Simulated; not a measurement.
# GeH (doublet): B3LYP, wB97X-V over a scan of the distance Ge1–H2, cc-pVQZ

How well do these functionals follow the top wave-function level for GeH (doublet) over a scan of the distance Ge1–H2?

Method: cc-pVQZ, all electrons in the functionals; program: unnamed code, Gaussian basis.

To be run: B3LYP, wB97X-V, at 1.312 Å; 1.434 Å; 1.601 Å; 1.784 Å; 1.946 Å; 2.265 Å; 2.550 Å; 2.918 Å; 3.483 Å; 4.372 Å; 5.486 Å.

10 further runs of the same task are left out: 1 for a known fault of the program, 9 that didn't finish. Runs told in other sessions of the task aren't counted.

## Step 1: The geometry

The geometry derives from a PBE0/def2-TZVP stationary point (not a proven minimum). One bond is set to the value named and the two fragments are kept rigid. No spin-orbit coupling is included. The filled d shell of Ge may be among the frozen orbitals whatever the setting's name suggests.

2 atoms, charge 0, spin multiplicity 2.

Atoms are counted from 1 here; the program's logs count them from 0.

Bond lengths: Ge1–H2 1.601 Å.

Geometry (Å):

```
atom   x (Å)   y (Å)   z (Å)
 Ge1  0.0000  0.0000  0.0000
  H2  0.0000  0.0000  1.6012
```

No dispersion term is added; wB97X-V holds VV10 nonlocal correlation. B3LYP takes the VWN-RPA correlation.

The geometry shown and the zero of energy belong to the point 1.601 Å. The yardstick, UCCSDT(Q), and other wave-function levels (R restricted, U unrestricted, valence and pair active spaces) come from earlier runs.

## Step 2: B3LYP, 1.312 Å

Contents of in.yaml:

```yaml
crystal:
  periodic: [false, false, false]
  atoms:
    - {symbol: Ge, position_ang: [0.000000, 0.000000, 0.000000]}
    - {symbol: H, position_ang: [0.000000, 0.000000, 1.312000]}
basis:
  gaussian: {orbitals: cc-pVQZ}
magnetization: {spin_polarized: true, initial_magnetization: 1}
hamiltonian: {xc: {name: B3LYP}}
```

The run is started by

```sh
> dft run in.yaml --threads 2 --pin off --events-out ev --progress --plain --max-ram 24576MiB --backend cuda --devices 0, --max-vram 18GiB
```

Output:

```text
Functional definition: B3LYP
  name "B3LYP"
  cite "Stephens, Devlin, Chabalowski & Frisch, J. Phys. Chem. 98, 11623 (1994) doi:10.1021/j100096a001"
  cite "Becke, Phys. Rev. A 38, 3098 (1988) doi:10.1103/PhysRevA.38.3098"
  cite "Lee, Yang & Parr, Phys. Rev. B 37, 785 (1988) doi:10.1103/PhysRevB.37.785"
  cite "Vosko, Wilk & Nusair, Can. J. Phys. 58, 1200 (1980) doi:10.1139/p80-159"
  parameter a0 = 0.2
  parameter ax = 0.72
  parameter ac = 0.81
  exchange = (1 - a0 - ax)*slater_x + ax*b88_x + a0*exact_x
  correlation = (1 - ac)*vwn_rpa_c + ac*lyp_c
542 factors; their error is unknown
mean field evaluation 1: about -56533.4354 eV, gradient 1.1e1 eV
mean field evaluation 2: about -56533.7939 eV, gradient 7.2e0 eV
mean field evaluation 4: about -56533.9358 eV, gradient 3.0e-1 eV
mean field evaluation 8: about -56534.0912 eV, gradient 3.3e-3 eV
mean field evaluation 16: about -56534.0911 eV, gradient 8.8e-2 eV
mean field -56534.09123835 eV, -2077.5895328259 hartree, gradient 6.9e-5 eV, S^2 0.752767; 2 other end points of the search recorded, 0 dependent functions left out
reference -56534.09141402 eV, -2077.5895392817 hartree; 17, 16 occupied and 81, 82 virtual orbitals, 542 factors
Total energy: -56534.09141402 eV, -2077.5895392817 hartree
```

It took 8 s on 1 × H100 (card shared with other runs) with 2 threads of AMD EPYC 7R13, shared host; peak host memory 0.78 GiB.

From the report: ⟨S²⟩ of the determinant 0.753 (pure doublet: 0.75).

## Step 3: B3LYP, 1.434 Å

Changes to in.yaml since step 2:

```diff
@@ -4,3 +4,3 @@
     - {symbol: Ge, position_ang: [0.000000, 0.000000, 0.000000]}
-    - {symbol: H, position_ang: [0.000000, 0.000000, 1.312000]}
+    - {symbol: H, position_ang: [0.000000, 0.000000, 1.434000]}
 basis:
```

Same command.

Output, shortened:

```text
Functional definition: B3LYP
  name "B3LYP"
  cite "Stephens, Devlin, Chabalowski & Frisch, J. Phys. Chem. 98, 11623 (1994) doi:10.1021/j100096a001"
  cite "Becke, Phys. Rev. A 38, 3098 (1988) doi:10.1103/PhysRevA.38.3098"
  cite "Lee, Yang & Parr, Phys. Rev. B 37, 785 (1988) doi:10.1103/PhysRevB.37.785"
  cite "Vosko, Wilk & Nusair, Can. J. Phys. 58, 1200 (1980) doi:10.1139/p80-159"
[...]
542 factors; their error is unknown
[...]
mean field -56534.70985683 eV, -2077.6122666360 hartree, gradient 2.2e-5 eV, S^2 0.752768; 2 other end points of the search recorded, 0 dependent functions left out
reference -56534.71003438 eV, -2077.6122731607 hartree; 17, 16 occupied and 81, 82 virtual orbitals, 542 factors
Total energy: -56534.71003438 eV, -2077.6122731607 hartree
```

It took 4.6 s on 1 × H100 (card shared with other runs) with 2 threads of AMD EPYC 7R13, shared host; peak host memory 0.78 GiB.

From the report: ⟨S²⟩ of the determinant 0.753 (pure doublet: 0.75).

## Step 4: B3LYP, 1.601 Å

Changes to in.yaml since step 3:

```diff
@@ -4,3 +4,3 @@
     - {symbol: Ge, position_ang: [0.000000, 0.000000, 0.000000]}
-    - {symbol: H, position_ang: [0.000000, 0.000000, 1.434000]}
+    - {symbol: H, position_ang: [0.000000, 0.000000, 1.601240]}
 basis:
```

Launched as before.

Output, shortened:

```text
Functional definition: B3LYP
  name "B3LYP"
  cite "Stephens, Devlin, Chabalowski & Frisch, J. Phys. Chem. 98, 11623 (1994) doi:10.1021/j100096a001"
  cite "Becke, Phys. Rev. A 38, 3098 (1988) doi:10.1103/PhysRevA.38.3098"
  cite "Lee, Yang & Parr, Phys. Rev. B 37, 785 (1988) doi:10.1103/PhysRevB.37.785"
  cite "Vosko, Wilk & Nusair, Can. J. Phys. 58, 1200 (1980) doi:10.1139/p80-159"
[...]
542 factors; their error is unknown
[...]
mean field -56534.94401776 eV, -2077.6208718911 hartree, gradient 3.3e-5 eV, S^2 0.752794; 1 other end points of the search recorded, 0 dependent functions left out
reference -56534.94419556 eV, -2077.6208784252 hartree; 17, 16 occupied and 81, 82 virtual orbitals, 542 factors
Total energy: -56534.94419556 eV, -2077.6208784252 hartree
```

It took 7.5 s on 1 × H100 (card shared with other runs) with 2 threads of AMD EPYC 7R13, shared host; peak host memory 0.78 GiB.

From the report: ⟨S²⟩ of the determinant 0.753 (pure doublet: 0.75).

## Step 5: B3LYP, 1.784 Å

Changes to in.yaml since step 4:

```diff
@@ -4,3 +4,3 @@
     - {symbol: Ge, position_ang: [0.000000, 0.000000, 0.000000]}
-    - {symbol: H, position_ang: [0.000000, 0.000000, 1.601240]}
+    - {symbol: H, position_ang: [0.000000, 0.000000, 1.784000]}
 basis:
```

Same command.

Output, shortened:

```text
Functional definition: B3LYP
  name "B3LYP"
  cite "Stephens, Devlin, Chabalowski & Frisch, J. Phys. Chem. 98, 11623 (1994) doi:10.1021/j100096a001"
  cite "Becke, Phys. Rev. A 38, 3098 (1988) doi:10.1103/PhysRevA.38.3098"
  cite "Lee, Yang & Parr, Phys. Rev. B 37, 785 (1988) doi:10.1103/PhysRevB.37.785"
  cite "Vosko, Wilk & Nusair, Can. J. Phys. 58, 1200 (1980) doi:10.1139/p80-159"
[...]
542 factors; their error is unknown
[...]
mean field -56534.77967305 eV, -2077.6148323347 hartree, gradient 5.0e-6 eV, S^2 0.752928; 1 other end points of the search recorded, 0 dependent functions left out
reference -56534.77985155 eV, -2077.6148388943 hartree; 17, 16 occupied and 81, 82 virtual orbitals, 542 factors
Total energy: -56534.77985155 eV, -2077.6148388943 hartree
```

Run time: 3.2 s. Hardware: 1 × H100 (card shared with other runs) with 2 threads of AMD EPYC 7R13, shared host; peak host memory 0.78 GiB.

From the report: ⟨S²⟩ of the determinant 0.753 (pure doublet: 0.75).

From 1.601 Å: +0.164 eV.

## Step 6: B3LYP, 1.946 Å

Changes to in.yaml since step 5:

```diff
@@ -4,3 +4,3 @@
     - {symbol: Ge, position_ang: [0.000000, 0.000000, 0.000000]}
-    - {symbol: H, position_ang: [0.000000, 0.000000, 1.784000]}
+    - {symbol: H, position_ang: [0.000000, 0.000000, 1.946000]}
 basis:
```

The command is unchanged.

Output, shortened:

```text
Functional definition: B3LYP
  name "B3LYP"
  cite "Stephens, Devlin, Chabalowski & Frisch, J. Phys. Chem. 98, 11623 (1994) doi:10.1021/j100096a001"
  cite "Becke, Phys. Rev. A 38, 3098 (1988) doi:10.1103/PhysRevA.38.3098"
  cite "Lee, Yang & Parr, Phys. Rev. B 37, 785 (1988) doi:10.1103/PhysRevB.37.785"
  cite "Vosko, Wilk & Nusair, Can. J. Phys. 58, 1200 (1980) doi:10.1139/p80-159"
[...]
542 factors; their error is unknown
[...]
mean field -56534.46631931 eV, -2077.6033167970 hartree, gradient 1.8e-5 eV, S^2 0.753301; 1 other end points of the search recorded, 0 dependent functions left out
reference -56534.46650016 eV, -2077.6033234432 hartree; 17, 16 occupied and 81, 82 virtual orbitals, 542 factors
Total energy: -56534.46650016 eV, -2077.6033234432 hartree
```

Run time: 3.5 s. Hardware: 1 × H100 (card shared with other runs) with 2 threads of AMD EPYC 7R13, shared host; peak host memory 0.78 GiB.

From the report: ⟨S²⟩ of the determinant 0.753 (pure doublet: 0.75).

From 1.601 Å: +0.478 eV.

## Step 7: B3LYP, 2.265 Å

Changes to in.yaml since step 6:

```diff
@@ -4,3 +4,3 @@
     - {symbol: Ge, position_ang: [0.000000, 0.000000, 0.000000]}
-    - {symbol: H, position_ang: [0.000000, 0.000000, 1.946000]}
+    - {symbol: H, position_ang: [0.000000, 0.000000, 2.265000]}
 basis:
```

Launched as before.

Output, shortened:

```text
Functional definition: B3LYP
  name "B3LYP"
  cite "Stephens, Devlin, Chabalowski & Frisch, J. Phys. Chem. 98, 11623 (1994) doi:10.1021/j100096a001"
  cite "Becke, Phys. Rev. A 38, 3098 (1988) doi:10.1103/PhysRevA.38.3098"
  cite "Lee, Yang & Parr, Phys. Rev. B 37, 785 (1988) doi:10.1103/PhysRevB.37.785"
  cite "Vosko, Wilk & Nusair, Can. J. Phys. 58, 1200 (1980) doi:10.1139/p80-159"
[...]
542 factors; their error is unknown
[...]
mean field -56533.71063481 eV, -2077.5755459039 hartree, gradient 1.0e-5 eV, S^2 0.757794; 4 other end points of the search recorded, 0 dependent functions left out
reference -56533.71081989 eV, -2077.5755527053 hartree; 17, 16 occupied and 81, 82 virtual orbitals, 542 factors
Total energy: -56533.71081989 eV, -2077.5755527053 hartree
```

It took 4.7 s on 1 × H100 (card shared with other runs) with 2 threads of AMD EPYC 7R13, shared host; peak host memory 0.78 GiB.

From the report: ⟨S²⟩ of the determinant 0.758 (pure doublet: 0.75).

From 1.601 Å: +1.233 eV.

## Step 8: B3LYP, 2.550 Å

Changes to in.yaml since step 7:

```diff
@@ -4,3 +4,3 @@
     - {symbol: Ge, position_ang: [0.000000, 0.000000, 0.000000]}
-    - {symbol: H, position_ang: [0.000000, 0.000000, 2.265000]}
+    - {symbol: H, position_ang: [0.000000, 0.000000, 2.550000]}
 basis:
```

Same command.

Output, shortened:

```text
Functional definition: B3LYP
  name "B3LYP"
  cite "Stephens, Devlin, Chabalowski & Frisch, J. Phys. Chem. 98, 11623 (1994) doi:10.1021/j100096a001"
  cite "Becke, Phys. Rev. A 38, 3098 (1988) doi:10.1103/PhysRevA.38.3098"
  cite "Lee, Yang & Parr, Phys. Rev. B 37, 785 (1988) doi:10.1103/PhysRevB.37.785"
  cite "Vosko, Wilk & Nusair, Can. J. Phys. 58, 1200 (1980) doi:10.1139/p80-159"
[...]
542 factors; their error is unknown
[...]
mean field -56533.06492073 eV, -2077.5518163491 hartree, gradient 1.5e-5 eV, S^2 0.841291; 4 other end points of the search recorded, 0 dependent functions left out
reference -56533.06511013 eV, -2077.5518233093 hartree; 17, 16 occupied and 81, 82 virtual orbitals, 542 factors
Total energy: -56533.06511013 eV, -2077.5518233093 hartree
```

Run time: 3 s. Hardware: 1 × H100 (card shared with other runs) with 2 threads of AMD EPYC 7R13, shared host; peak host memory 0.78 GiB.

From the report: ⟨S²⟩ of the determinant 0.841 (pure doublet: 0.75).

From 1.601 Å: +1.879 eV.

## Step 9: B3LYP, 2.918 Å

Changes to in.yaml since step 8:

```diff
@@ -4,3 +4,3 @@
     - {symbol: Ge, position_ang: [0.000000, 0.000000, 0.000000]}
-    - {symbol: H, position_ang: [0.000000, 0.000000, 2.550000]}
+    - {symbol: H, position_ang: [0.000000, 0.000000, 2.918000]}
 basis:
```

Same command.

Output, shortened:

```text
Functional definition: B3LYP
  name "B3LYP"
  cite "Stephens, Devlin, Chabalowski & Frisch, J. Phys. Chem. 98, 11623 (1994) doi:10.1021/j100096a001"
  cite "Becke, Phys. Rev. A 38, 3098 (1988) doi:10.1103/PhysRevA.38.3098"
  cite "Lee, Yang & Parr, Phys. Rev. B 37, 785 (1988) doi:10.1103/PhysRevB.37.785"
  cite "Vosko, Wilk & Nusair, Can. J. Phys. 58, 1200 (1980) doi:10.1139/p80-159"
[...]
542 factors; their error is unknown
[...]
mean field -56532.50010510 eV, -2077.5310597576 hartree, gradient 1.5e-5 eV, S^2 1.234623; 11 other end points of the search recorded, 0 dependent functions left out
reference -56532.50030375 eV, -2077.5310670577 hartree; 17, 16 occupied and 81, 82 virtual orbitals, 542 factors
Total energy: -56532.50030375 eV, -2077.5310670577 hartree
```

Wall time 3.1 s (1 × H100 (card shared with other runs) with 2 threads of AMD EPYC 7R13, shared host); peak host memory 0.79 GiB.

From the report: ⟨S²⟩ of the determinant 1.235 (pure doublet: 0.75).

From 1.601 Å: +2.444 eV.

## Step 10: B3LYP, 3.483 Å

Changes to in.yaml since step 9:

```diff
@@ -4,3 +4,3 @@
     - {symbol: Ge, position_ang: [0.000000, 0.000000, 0.000000]}
-    - {symbol: H, position_ang: [0.000000, 0.000000, 2.918000]}
+    - {symbol: H, position_ang: [0.000000, 0.000000, 3.483000]}
 basis:
```

The command is unchanged.

Output, shortened:

```text
Functional definition: B3LYP
  name "B3LYP"
  cite "Stephens, Devlin, Chabalowski & Frisch, J. Phys. Chem. 98, 11623 (1994) doi:10.1021/j100096a001"
  cite "Becke, Phys. Rev. A 38, 3098 (1988) doi:10.1103/PhysRevA.38.3098"
  cite "Lee, Yang & Parr, Phys. Rev. B 37, 785 (1988) doi:10.1103/PhysRevB.37.785"
  cite "Vosko, Wilk & Nusair, Can. J. Phys. 58, 1200 (1980) doi:10.1139/p80-159"
[...]
542 factors; their error is unknown
[...]
mean field -56532.11722228 eV, -2077.5169890733 hartree, gradient 8.2e-6 eV, S^2 1.569052; 13 other end points of the search recorded, 0 dependent functions left out
reference -56532.11743112 eV, -2077.5169967482 hartree; 17, 16 occupied and 81, 82 virtual orbitals, 542 factors
Total energy: -56532.11743112 eV, -2077.5169967482 hartree
```

It took 9 s on 1 × H100 (card shared with other runs) with 2 threads of AMD EPYC 7R13, shared host; peak host memory 0.79 GiB.

From the report: ⟨S²⟩ of the determinant 1.569 (pure doublet: 0.75). The determinant of B3LYP (⟨S²⟩ 1.57) is far from a pure spin state, so its energy mixes those of several spin states; that is harmless only where they are near-degenerate.

From 1.601 Å: +2.827 eV.

## Step 11: B3LYP, 4.372 Å

Changes to in.yaml since step 10:

```diff
@@ -4,3 +4,3 @@
     - {symbol: Ge, position_ang: [0.000000, 0.000000, 0.000000]}
-    - {symbol: H, position_ang: [0.000000, 0.000000, 3.483000]}
+    - {symbol: H, position_ang: [0.000000, 0.000000, 4.372000]}
 basis:
```

Same command.

Output, shortened:

```text
Functional definition: B3LYP
  name "B3LYP"
  cite "Stephens, Devlin, Chabalowski & Frisch, J. Phys. Chem. 98, 11623 (1994) doi:10.1021/j100096a001"
  cite "Becke, Phys. Rev. A 38, 3098 (1988) doi:10.1103/PhysRevA.38.3098"
  cite "Lee, Yang & Parr, Phys. Rev. B 37, 785 (1988) doi:10.1103/PhysRevB.37.785"
  cite "Vosko, Wilk & Nusair, Can. J. Phys. 58, 1200 (1980) doi:10.1139/p80-159"
[...]
542 factors; their error is unknown
[...]
mean field -56531.95697996 eV, -2077.5111002767 hartree, gradient 7.5e-6 eV, S^2 1.729402; 12 other end points of the search recorded, 0 dependent functions left out
reference -56531.95719370 eV, -2077.5111081316 hartree; 17, 16 occupied and 81, 82 virtual orbitals, 542 factors
Total energy: -56531.95719370 eV, -2077.5111081316 hartree
```

Wall time 21 s (1 × H100 (card shared with other runs) with 2 threads of AMD EPYC 7R13, shared host); peak host memory 0.78 GiB.

From the report: ⟨S²⟩ of the determinant 1.729 (pure doublet: 0.75). The determinant of B3LYP (⟨S²⟩ 1.73) is far from a pure spin state, so its energy mixes those of several spin states; that is harmless only where they are near-degenerate.

From 1.601 Å: +2.987 eV.

## Step 12: B3LYP, 5.486 Å

Changes to in.yaml since step 11:

```diff
@@ -4,3 +4,3 @@
     - {symbol: Ge, position_ang: [0.000000, 0.000000, 0.000000]}
-    - {symbol: H, position_ang: [0.000000, 0.000000, 4.372000]}
+    - {symbol: H, position_ang: [0.000000, 0.000000, 5.486000]}
 basis:
```

Same command.

Output, shortened:

```text
Functional definition: B3LYP
  name "B3LYP"
  cite "Stephens, Devlin, Chabalowski & Frisch, J. Phys. Chem. 98, 11623 (1994) doi:10.1021/j100096a001"
  cite "Becke, Phys. Rev. A 38, 3098 (1988) doi:10.1103/PhysRevA.38.3098"
  cite "Lee, Yang & Parr, Phys. Rev. B 37, 785 (1988) doi:10.1103/PhysRevB.37.785"
  cite "Vosko, Wilk & Nusair, Can. J. Phys. 58, 1200 (1980) doi:10.1139/p80-159"
[...]
542 factors; their error is unknown
[...]
mean field -56531.93247640 eV, -2077.5101997877 hartree, gradient 1.0e-6 eV, S^2 1.751084; 10 other end points of the search recorded, 0 dependent functions left out
reference -56531.93271325 eV, -2077.5102084916 hartree; 17, 16 occupied and 81, 82 virtual orbitals, 542 factors
Total energy: -56531.93271325 eV, -2077.5102084916 hartree
```

It took 9.5 s on 1 × H100 (card shared with other runs) with 2 threads of AMD EPYC 7R13, shared host; peak host memory 0.79 GiB.

From the report: ⟨S²⟩ of the determinant 1.751 (pure doublet: 0.75). The determinant of B3LYP (⟨S²⟩ 1.75) is far from a pure spin state, so its energy mixes those of several spin states; that is harmless only where they are near-degenerate.

From 1.601 Å: +3.011 eV.

## Step 13: wB97X-V, 1.312 Å

Contents of in.yaml:

```yaml
crystal:
  periodic: [false, false, false]
  atoms:
    - {symbol: Ge, position_ang: [0.000000, 0.000000, 0.000000]}
    - {symbol: H, position_ang: [0.000000, 0.000000, 1.312000]}
basis:
  gaussian: {orbitals: cc-pVQZ}
magnetization: {spin_polarized: true, initial_magnetization: 1}
hamiltonian: {xc: {name: wB97X-V}}
```

Same command.

Output, shortened:

```text
Functional definition: wB97X-V
  name "wB97X-V"
  cite "Mardirossian & Head-Gordon, Phys. Chem. Chem. Phys. 16, 9904 (2014) doi:10.1039/C3CP54374A"
  cite "Becke, J. Chem. Phys. 107, 8554 (1997) doi:10.1063/1.475007"
  cite "Vydrov & Van Voorhis, J. Chem. Phys. 133, 244103 (2010) doi:10.1063/1.3521275"
[...]
      + integral(e_c_pw_opposite_spin*poly(b97_u_opposite, cos0, cos1)) + vv10(b, c)
537 factors; their error is unknown
107 factors; integrals over basis functions are off by at most 7.0e-5 eV
[...]
mean field -56527.37003417 eV, -2077.3425331283 hartree, gradient 5.0e-5 eV, S^2 0.753592; 1 other end points of the search recorded, 0 dependent functions left out
reference -56527.37003442 eV, -2077.3425331375 hartree; 17, 16 occupied and 81, 82 virtual orbitals, 537 factors
Total energy: -56527.37003442 eV, -2077.3425331375 hartree
```

Run time: 11 s. Hardware: 1 × H100 (card shared with other runs) with 2 threads of AMD EPYC 7R13, shared host; peak host memory 0.81 GiB.

From the report: ⟨S²⟩ of the determinant 0.754 (pure doublet: 0.75).

## Step 14: wB97X-V, 1.434 Å

Changes to in.yaml since step 13:

```diff
@@ -4,3 +4,3 @@
     - {symbol: Ge, position_ang: [0.000000, 0.000000, 0.000000]}
-    - {symbol: H, position_ang: [0.000000, 0.000000, 1.312000]}
+    - {symbol: H, position_ang: [0.000000, 0.000000, 1.434000]}
 basis:
```

The command is unchanged.

Output, shortened:

```text
Functional definition: wB97X-V
  name "wB97X-V"
  cite "Mardirossian & Head-Gordon, Phys. Chem. Chem. Phys. 16, 9904 (2014) doi:10.1039/C3CP54374A"
  cite "Becke, J. Chem. Phys. 107, 8554 (1997) doi:10.1063/1.475007"
  cite "Vydrov & Van Voorhis, J. Chem. Phys. 133, 244103 (2010) doi:10.1063/1.3521275"
[...]
      + integral(e_c_pw_opposite_spin*poly(b97_u_opposite, cos0, cos1)) + vv10(b, c)
537 factors; their error is unknown
107 factors; integrals over basis functions are off by at most 7.6e-5 eV
[...]
mean field -56527.97895823 eV, -2077.3649106747 hartree, gradient 5.9e-5 eV, S^2 0.753560; 1 other end points of the search recorded, 0 dependent functions left out
reference -56527.97895844 eV, -2077.3649106823 hartree; 17, 16 occupied and 81, 82 virtual orbitals, 537 factors
Total energy: -56527.97895844 eV, -2077.3649106823 hartree
```

Run time: 4.8 s. Hardware: 1 × H100 (card shared with other runs) with 2 threads of AMD EPYC 7R13, shared host; peak host memory 0.8 GiB.

From the report: ⟨S²⟩ of the determinant 0.754 (pure doublet: 0.75).

## Step 15: wB97X-V, 1.601 Å

Changes to in.yaml since step 14:

```diff
@@ -4,3 +4,3 @@
     - {symbol: Ge, position_ang: [0.000000, 0.000000, 0.000000]}
-    - {symbol: H, position_ang: [0.000000, 0.000000, 1.434000]}
+    - {symbol: H, position_ang: [0.000000, 0.000000, 1.601240]}
 basis:
```

Launched as before.

Output, shortened:

```text
Functional definition: wB97X-V
  name "wB97X-V"
  cite "Mardirossian & Head-Gordon, Phys. Chem. Chem. Phys. 16, 9904 (2014) doi:10.1039/C3CP54374A"
  cite "Becke, J. Chem. Phys. 107, 8554 (1997) doi:10.1063/1.475007"
  cite "Vydrov & Van Voorhis, J. Chem. Phys. 133, 244103 (2010) doi:10.1063/1.3521275"
[...]
      + integral(e_c_pw_opposite_spin*poly(b97_u_opposite, cos0, cos1)) + vv10(b, c)
537 factors; their error is unknown
108 factors; integrals over basis functions are off by at most 8.1e-5 eV
[...]
mean field -56528.19061794 eV, -2077.3726890256 hartree, gradient 1.5e-5 eV, S^2 0.753518; 0 other end points of the search recorded, 0 dependent functions left out
reference -56528.19061807 eV, -2077.3726890302 hartree; 17, 16 occupied and 81, 82 virtual orbitals, 537 factors
Total energy: -56528.19061807 eV, -2077.3726890302 hartree
```

It took 4.5 s on 1 × H100 (card shared with other runs) with 2 threads of AMD EPYC 7R13, shared host; peak host memory 0.81 GiB.

From the report: ⟨S²⟩ of the determinant 0.754 (pure doublet: 0.75).

## Step 16: wB97X-V, 1.784 Å

Changes to in.yaml since step 15:

```diff
@@ -4,3 +4,3 @@
     - {symbol: Ge, position_ang: [0.000000, 0.000000, 0.000000]}
-    - {symbol: H, position_ang: [0.000000, 0.000000, 1.601240]}
+    - {symbol: H, position_ang: [0.000000, 0.000000, 1.784000]}
 basis:
```

Same command.

Output, shortened:

```text
Functional definition: wB97X-V
  name "wB97X-V"
  cite "Mardirossian & Head-Gordon, Phys. Chem. Chem. Phys. 16, 9904 (2014) doi:10.1039/C3CP54374A"
  cite "Becke, J. Chem. Phys. 107, 8554 (1997) doi:10.1063/1.475007"
  cite "Vydrov & Van Voorhis, J. Chem. Phys. 133, 244103 (2010) doi:10.1063/1.3521275"
[...]
      + integral(e_c_pw_opposite_spin*poly(b97_u_opposite, cos0, cos1)) + vv10(b, c)
537 factors; their error is unknown
108 factors; integrals over basis functions are off by at most 1.1e-4 eV
[...]
mean field -56527.99091415 eV, -2077.3653500467 hartree, gradient 2.8e-5 eV, S^2 0.753520; 0 other end points of the search recorded, 0 dependent functions left out
reference -56527.99091418 eV, -2077.3653500477 hartree; 17, 16 occupied and 81, 82 virtual orbitals, 537 factors
Total energy: -56527.99091418 eV, -2077.3653500477 hartree
```

Run time: 3.1 s. Hardware: 1 × H100 (card shared with other runs) with 2 threads of AMD EPYC 7R13, shared host; peak host memory 0.82 GiB.

From the report: ⟨S²⟩ of the determinant 0.754 (pure doublet: 0.75).

From 1.601 Å: +0.200 eV.

[end of part 1 of 2]
